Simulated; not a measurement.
**Be2H (doublet): correlated methods under varied settings at distance Be1–Be2 = 2.660 Å**

Aim: run Be2H (doublet) at one geometry under a spread of methods and options, and see what each costs and gives.

Computed with an electronic-structure code, Gaussian basis. Level: the settings change from run to run.

26 further runs of the same task are left out: 14 for a known fault of the program, 8 that didn't finish, 4 set aside as unsound or not needed. Runs told in other sessions of the task aren't counted.

**1. The system**

The geometry derives from a PBE0/def2-TZVP stationary point (not a proven minimum). One bond is set to the value named and the two fragments are kept rigid.

3 atoms, charge 0, spin multiplicity 2.

Atoms are counted from 1 here; the program's logs count them from 0.

Bond lengths: Be1–H3 1.348 Å.

Geometry (Å):

```tsv
atom	x (Å)	y (Å)	z (Å)
Be1	0.0000	0.0000	0.4372
Be2	0.0000	0.0000	-2.2228
H3	0.0000	0.0000	1.7857
```

**2. MRCISD+Q(1,4)/cc-pVDZ**

Input file in.yaml:

```yaml
crystal:
  periodic: [false, false, false]
  atoms:
    - {symbol: Be, position_ang: [0.000000, 0.000000, 0.437171]}
    - {symbol: Be, position_ang: [0.000000, 0.000000, -2.222829]}
    - {symbol: H, position_ang: [0.000000, 0.000000, 1.785657]}
basis:
  gaussian: {orbitals: cc-pVDZ}
magnetization: {spin_polarized: false, initial_magnetization: 1}
correlation: {method: fic_mrcisd_q, electrons: outside_noble_gas, active_space: {window: {electrons: 1, orbitals: 4}}}
```

The run is started by

```console
> dft run in.yaml --threads 1 --pin off --events-out ev --progress --plain --max-ram 2393MiB
```

The program printed:

```text
Functional definition: HF
  name "HF"
  cite "Fock, Z. Phys. 61, 126 (1930) doi:10.1007/BF01340294"
  parent pbe
  exchange = exact_x
  correlation = 0
304 factors; integrals over basis functions are off by at most 8.8e-4 eV
mean field evaluation 1: about -808.2025 eV, gradient 6.3e0 eV
mean field evaluation 2: about -808.2402 eV, gradient 6.5e0 eV
mean field evaluation 4: about -809.1807 eV, gradient 1.2e0 eV
mean field evaluation 8: about -809.3785 eV, gradient 4.8e-1 eV
mean field evaluation 16: about -809.3887 eV, gradient 1.4e-6 eV
mean field -809.38874711 eV, -29.7444878328 hartree, gradient 1.8e-6 eV, S^2 0.750000; 0 other end points of the search recorded, 0 dependent functions left out
reference -809.38874711 eV, -29.7444878328 hartree; 5, 4 occupied and 28, 29 virtual orbitals, 304 factors
state -809.38874711 eV, -29.7444878328 hartree
contracted CI cycle   1: correlation 0.00000000 eV, 0.0000000000 hartree, residual 8.91e0 eV
contracted CI cycle   2: correlation -2.02942243 eV, -0.0745798988 hartree, residual 1.64e0 eV
contracted CI cycle   3: correlation -2.13071054 eV, -0.0783021681 hartree, residual 6.24e-1 eV
contracted CI cycle   4: correlation -2.14963786 eV, -0.0789977344 hartree, residual 2.94e-1 eV
contracted CI cycle   5: correlation -2.15286605 eV, -0.0791163681 hartree, residual 1.13e-1 eV
contracted CI cycle   6: correlation -2.15338186 eV, -0.0791353238 hartree, residual 5.34e-2 eV
contracted CI cycle   7: correlation -2.15347701 eV, -0.0791388203 hartree, residual 2.07e-2 eV
contracted CI cycle   8: correlation -2.15349156 eV, -0.0791393551 hartree, residual 8.11e-3 eV
contracted CI cycle   9: correlation -2.15349348 eV, -0.0791394257 hartree, residual 2.87e-3 eV
contracted CI cycle  10: correlation -2.15349374 eV, -0.0791394353 hartree, residual 1.00e-3 eV
contracted CI cycle  11: correlation -2.15349377 eV, -0.0791394363 hartree, residual 3.31e-4 eV
contracted CI cycle  12: correlation -2.15349377 eV, -0.0791394365 hartree, residual 1.14e-4 eV
state -809.38874711 eV, -29.7444878328 hartree; corrected -811.76400162 eV, -29.8317768260 hartree
WARN: 3 active orbitals are nearly empty or full. The corrections depend on them more than the energy does, and are more stable in an active space without them
Total energy: -811.76400162 eV, -29.8317768260 hartree
```

Wall time 0.48 s (1 thread of AMD EPYC 7B13, shared host).

From the report: 1 determinant; active occupations 1.00, 0.00, 0.00, 0.00. The report marks this result as in doubt.

**3. CASCI(9,5)/def2-SVPD**

Input file in.yaml:

```yaml
crystal:
  periodic: [false, false, false]
  atoms:
    - {symbol: Be, position_ang: [0.000000, 0.000000, 0.437171]}
    - {symbol: Be, position_ang: [0.000000, 0.000000, -2.222829]}
    - {symbol: H, position_ang: [0.000000, 0.000000, 1.785657]}
basis:
  gaussian: {orbitals: def2-SVPD}
magnetization: {spin_polarized: false, initial_magnetization: 1}
correlation: {active_space: {window: {electrons: 9, orbitals: 5}, fixed_orbitals: true}}
accuracy: high
```

The command is unchanged.

The program printed:

```text
Functional definition: HF
  name "HF"
  cite "Fock, Z. Phys. 61, 126 (1930) doi:10.1007/BF01340294"
  parent pbe
  exchange = exact_x
  correlation = 0
690 factors; integrals over basis functions are off by at most 2.5e-9 eV
mean field evaluation 1: about -807.3996 eV, gradient 6.4e0 eV
mean field evaluation 2: about -807.4009 eV, gradient 6.4e0 eV
mean field evaluation 4: about -808.3903 eV, gradient 1.3e0 eV
mean field evaluation 8: about -808.5922 eV, gradient 6.2e-3 eV
mean field evaluation 16: about -808.5922 eV, gradient 2.4e-8 eV
mean field -808.59218820 eV, -29.7152148327 hartree, gradient 2.4e-8 eV, S^2 0.750000; 0 other end points of the search recorded, 0 dependent functions left out
reference -808.59218820 eV, -29.7152148327 hartree; 5, 4 occupied and 27, 28 virtual orbitals, 690 factors
state -808.59218820 eV, -29.7152148327 hartree
Total energy: -808.59218820 eV, -29.7152148327 hartree
```

Run time: 0.21 s. Hardware: 1 thread of AMD EPYC 7B13, shared host.

From the report: 5 determinants; active occupations 2.00, 2.00, 2.00, 2.00, 1.00. With so small a space the active step adds no correlation: the energy is the mean field's.

**4. HF (UHF)/6-31G***

Input file in.yaml:

```yaml
crystal:
  periodic: [false, false, false]
  atoms:
    - {symbol: Be, position_ang: [0.000000, 0.000000, 0.437171]}
    - {symbol: Be, position_ang: [0.000000, 0.000000, -2.222829]}
    - {symbol: H, position_ang: [0.000000, 0.000000, 1.785657]}
basis:
  gaussian: {orbitals: "6-31G*"}
magnetization: {spin_polarized: true, initial_magnetization: 1}
hamiltonian: {xc: hf}
scf: {lower_state_search: light}
output: {forces: true, orbitals: {seedname: orbitals}}
```

The command is unchanged.

The program printed:

```text
Functional definition: HF
  name "HF"
  cite "Fock, Z. Phys. 61, 126 (1930) doi:10.1007/BF01340294"
  parent pbe
  exchange = exact_x
  correlation = 0
310 factors; integrals over basis functions are off by at most 7.5e-4 eV
mean field evaluation 1: about -808.0231 eV, gradient 6.0e0 eV
mean field evaluation 2: about -808.0258 eV, gradient 6.0e0 eV
mean field evaluation 4: about -809.1873 eV, gradient 1.6e0 eV
mean field evaluation 8: about -809.3450 eV, gradient 1.9e-1 eV
mean field evaluation 16: about -809.0621 eV, gradient 1.4e0 eV
mean field evaluation 32: about -808.8116 eV, gradient 3.2e0 eV
mean field -809.34805366 eV, -29.7429923763 hartree, gradient 7.5e-5 eV, S^2 0.801237; 0 other end points of the search recorded, 0 dependent functions left out
the calculation of the forces begins
reference -809.34805366 eV, -29.7429923763 hartree; 5, 4 occupied and 27, 28 virtual orbitals, 310 factors
Total energy: -809.34805366 eV, -29.7429923763 hartree
Atom 0 at     0.000000     0.000000     0.437171 Å, force    -0.000000    -0.000000    -1.304408 eV/Å
Atom 1 at     0.000000     0.000000    -2.222829 Å, force     0.000000    -0.000000     1.376686 eV/Å
Atom 2 at     0.000000     0.000000     1.785657 Å, force    -0.000000     0.000000    -0.072279 eV/Å
Dipole moment:    -0.000000    -0.000000    -0.017748 e Å
```

Wall time 0.18 s (1 thread of AMD EPYC 7B13, shared host).

From the report: ⟨S²⟩ of the determinant 0.801 (pure doublet: 0.75).

**5. CCSDT(Q) on ROHF/def2-SVP**

Input file in.yaml:

```yaml
crystal:
  periodic: [false, false, false]
  atoms:
    - {symbol: Be, position_ang: [0.000000, 0.000000, 0.437171]}
    - {symbol: Be, position_ang: [0.000000, 0.000000, -2.222829]}
    - {symbol: H, position_ang: [0.000000, 0.000000, 1.785657]}
basis:
  gaussian: {orbitals: def2-SVP}
magnetization: {spin_polarized: false, initial_magnetization: 1}
correlation: {method: ccsdt_q, electrons: outside_noble_gas}
scf: {lower_state_search: off}
```

Same command.

The program printed:

```text
Functional definition: HF
  name "HF"
  cite "Fock, Z. Phys. 61, 126 (1930) doi:10.1007/BF01340294"
  parent pbe
  exchange = exact_x
  correlation = 0
these checks for a lower state are left out or cut short: stability, starts, cluster_reference, orbital_swaps, neighbouring_geometries, increment
482 factors; integrals over basis functions are off by at most 1.6e-7 eV
mean field evaluation 1: about -807.4124 eV, gradient 6.4e0 eV
mean field evaluation 2: about -807.4145 eV, gradient 6.3e0 eV
mean field evaluation 4: about -808.3791 eV, gradient 1.3e0 eV
mean field evaluation 8: about -808.5747 eV, gradient 9.3e-4 eV
mean field -808.57473308 eV, -29.7145733690 hartree, gradient 3.0e-6 eV, S^2 0.750000; 0 other end points of the search recorded, 0 dependent functions left out
2 core orbitals not correlated: weight in the atoms' cores, before any rotation towards them, 1.000 or more for the frozen orbitals, at most 0.000 for the correlated occupied ones
reference -808.57473308 eV, -29.7145733690 hartree; 3, 2 occupied and 18, 19 virtual orbitals, 482 factors
second order -1.14479740 eV of doubles, -0.02219624 eV of singles
cycle   1  -1.51338195 eV  change   -3.5e-1 eV  update   7.1e-2
cycle   2  -1.76465832 eV  change   -2.5e-1 eV  update   4.4e-2
cycle   3  -1.84915169 eV  change   -8.4e-2 eV  update   2.5e-2
cycle   4  -1.87397460 eV  change   -2.5e-2 eV  update   1.0e-2
cycle   5  -1.87445772 eV  change   -4.8e-4 eV  update   4.6e-3
cycle   6  -1.87469048 eV  change   -2.3e-4 eV  update   1.8e-3
cycle   7  -1.87587173 eV  change   -1.2e-3 eV  update   7.9e-4
cycle   8  -1.87602982 eV  change   -1.6e-4 eV  update   3.7e-4
cycle   9  -1.87587357 eV  change    1.6e-4 eV  update   1.6e-4
cycle  10  -1.87596134 eV  change   -8.8e-5 eV  update   7.7e-5
cycle  11  -1.87598036 eV  change   -1.9e-5 eV  update   3.4e-5
cycle  12  -1.87599267 eV  change   -1.2e-5 eV  update   1.2e-5
cycle  13  -1.87599208 eV  change    6.0e-7 eV  update   5.9e-6
cycle  14  -1.87598737 eV  change    4.7e-6 eV  update   2.6e-6
cycle  15  -1.87598707 eV  change    3.0e-7 eV  update   1.1e-6
cycle  16  -1.87598707 eV  change    4.5e-9 eV  update   5.4e-7
perturbative correction -0.00147959 eV, -0.0000543738 hartree
Total energy: -810.45219973 eV, -29.7835689960 hartree
Checks for a lower state left out: stability, starts, cluster_reference, orbital_swaps, neighbouring_geometries, increment
```

Wall time 1.6 s (1 thread of AMD EPYC 7B13, shared host).

From the report: correlation -1.8775 eV; T1 0.062; largest double amplitude 0.09.

**6. CCSDT(Q)/STO-3G**

in.yaml, as its differences from that of step 5:

```diff
@@ -7,5 +7,5 @@
 basis:
-  gaussian: {orbitals: def2-SVP}
+  gaussian: {orbitals: STO-3G}
 magnetization: {spin_polarized: false, initial_magnetization: 1}
-correlation: {method: ccsdt_q, electrons: outside_noble_gas}
-scf: {lower_state_search: off}
+hamiltonian: {xc: {name: r2SCAN}}
+correlation: {method: ccsdt_q, electrons: valence, diis_vectors: 12}
```

Launched as before.

The program printed:

```text
Functional definition: r2SCAN
  name "r2SCAN"
  cite "Furness, Kaplan, Ning, Perdew & Sun, J. Phys. Chem. Lett. 11, 8208 (2020) doi:10.1021/acs.jpclett.0c02405"
  cite "Furness, Kaplan, Ning, Perdew & Sun, J. Phys. Chem. Lett. 11, 9248 (2020) doi:10.1021/acs.jpclett.0c03077"
  parent r2scan
  parameter k0 = 0.174
  parameter k1 = 0.065
  parameter a1 = 4.9479
  exchange = r2scan_x(k0 = k0, k1 = k1, a1 = a1)
  correlation = r2scan_c
158 factors; integrals over basis functions are off by at most 8.3e-8 eV
mean field evaluation 1: about -802.7066 eV, gradient 3.9e0 eV
mean field evaluation 2: about -802.6583 eV, gradient 3.8e0 eV
mean field evaluation 4: about -802.7995 eV, gradient 1.7e-1 eV
mean field evaluation 8: about -802.8002 eV, gradient 4.2e-2 eV
mean field evaluation 16: about -802.8003 eV, gradient 6.5e-6 eV
mean field -802.80026677 eV, -29.5023656464 hartree, gradient 6.5e-6 eV, S^2 0.750000; 0 other end points of the search recorded, 0 dependent functions left out
reference -797.70124493 eV, -29.3149800499 hartree; 5, 4 occupied and 6, 7 virtual orbitals, 158 factors
second order -0.94647775 eV of doubles, -0.09077998 eV of singles
cycle   1  -1.41553261 eV  change   -3.8e-1 eV  update   7.5e-2
cycle   2  -1.70009516 eV  change   -2.8e-1 eV  update   4.3e-2
cycle   3  -1.77186298 eV  change   -7.2e-2 eV  update   2.3e-2
cycle   4  -1.81131842 eV  change   -3.9e-2 eV  update   1.1e-2
cycle   5  -1.80861186 eV  change    2.7e-3 eV  update   4.6e-3
cycle   6  -1.80600135 eV  change    2.6e-3 eV  update   1.8e-3
cycle   7  -1.80829458 eV  change   -2.3e-3 eV  update   6.2e-4
cycle   8  -1.80799851 eV  change    3.0e-4 eV  update   2.5e-4
cycle   9  -1.80785180 eV  change    1.5e-4 eV  update   1.2e-4
cycle  10  -1.80791284 eV  change   -6.1e-5 eV  update   5.8e-5
cycle  11  -1.80798305 eV  change   -7.0e-5 eV  update   2.1e-5
cycle  12  -1.80795080 eV  change    3.2e-5 eV  update   9.0e-6
cycle  13  -1.80795274 eV  change   -1.9e-6 eV  update   3.7e-6
cycle  14  -1.80795291 eV  change   -1.6e-7 eV  update   1.6e-6
cycle  15  -1.80795396 eV  change   -1.1e-6 eV  update   7.6e-7
perturbative correction -0.00178057 eV, -0.0000654349 hartree
Total energy: -799.51097947 eV, -29.3814865674 hartree
```

Run time: 1.8 s. Hardware: 1 thread of AMD EPYC 7B13, shared host.

From the report: correlation -1.8097 eV; T1 0.036; largest double amplitude 0.17. The orbitals are Kohn-Sham ones, so correlation energy and T1 don't compare with those on Hartree-Fock orbitals.

(Part 1 of 2 ends here.)
